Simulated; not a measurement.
# TaO2F: the cost of one run

Computed with an electronic-structure code (DFT PBE, scalar-relativistic, plane waves, PAW, unless a step's input says otherwise).

## (1) The system as given

It takes space group P4/mmm (No. 123, tetragonal). Conventional cell: a = 3.889 Å, b = 3.889 Å, c = 4.109 Å, α = 90.00°, β = 90.00°, γ = 90.00°. Ta (site symmetry 4/mmm) is surrounded by 4 O at 1.94 Å and 2 F at 2.05 Å. O (site symmetry mmm) has 2 Ta at 1.94 Å as nearest neighbours. F (site symmetry 4/mmm) has 2 Ta at 2.05 Å as nearest neighbours.

Coordinates:

```
Ta O F
1.0
     3.88904    0.00000    0.00000
     0.00000    3.88904    0.00000
     0.00000    0.00000    4.10910
Ta O F
1 2 1
Cartesian
  0.0000 0.0000 0.0000
  0.0000 1.9445 0.0000
  1.9445 0.0000 0.0000
  0.0000 0.0000 2.0546
```

The structure comes from the Materials Project (structure only).

## (2) Strain and moves within a subgroup

What differs from the listed cell: strain xx, yy, zz, yz, xz, xy = +6.2, +5.3, +2.8, +0.0, +0.0, +0.2 %; atoms moved by 0.15 Å root mean square, at most 0.24 Å.

input.yaml

```yaml
crystal:
  lattice:
    - [4.1283715216, 0.0063391352, 0.0]
    - [0.0063391352, 4.0969869688, 0.0]
    - [0.0, 0.0, 4.22209614]
  atoms:
    - { symbol: Ta, position: [0.0, 0.0, 0.0029232737] }
    - { symbol: O, position: [0.0, 0.5, -0.0580439602] }
    - { symbol: O, position: [0.5, 0.0, 0.0128381319] }
    - { symbol: F, position: [0.0, 0.0, 0.5422825546] }
basis:
  ecutwfc: 420
kpoints:
  mp_grid: { grid: [8, 8, 8] }
hamiltonian:
  xc: pbe
scf:
  occupations: { method: gaussian, width: 0.02 }
output:
  forces: true
  stress: true
  eigenvalues: true
  write_density: true
  write_potential: true
  elf: true
  volumetric_format: npy
```

Command:

```
dft run input.yaml --threads 1 --pin off --max-ram 1331MiB --backend cpu --events-out ev --progress --plain --runs-dir out
```

**Question.** How long does this run take on 1 thread of an x86-64 CPU, shared host, and how much memory does it need?

About 69 s, with a peak of 0.52 GiB.
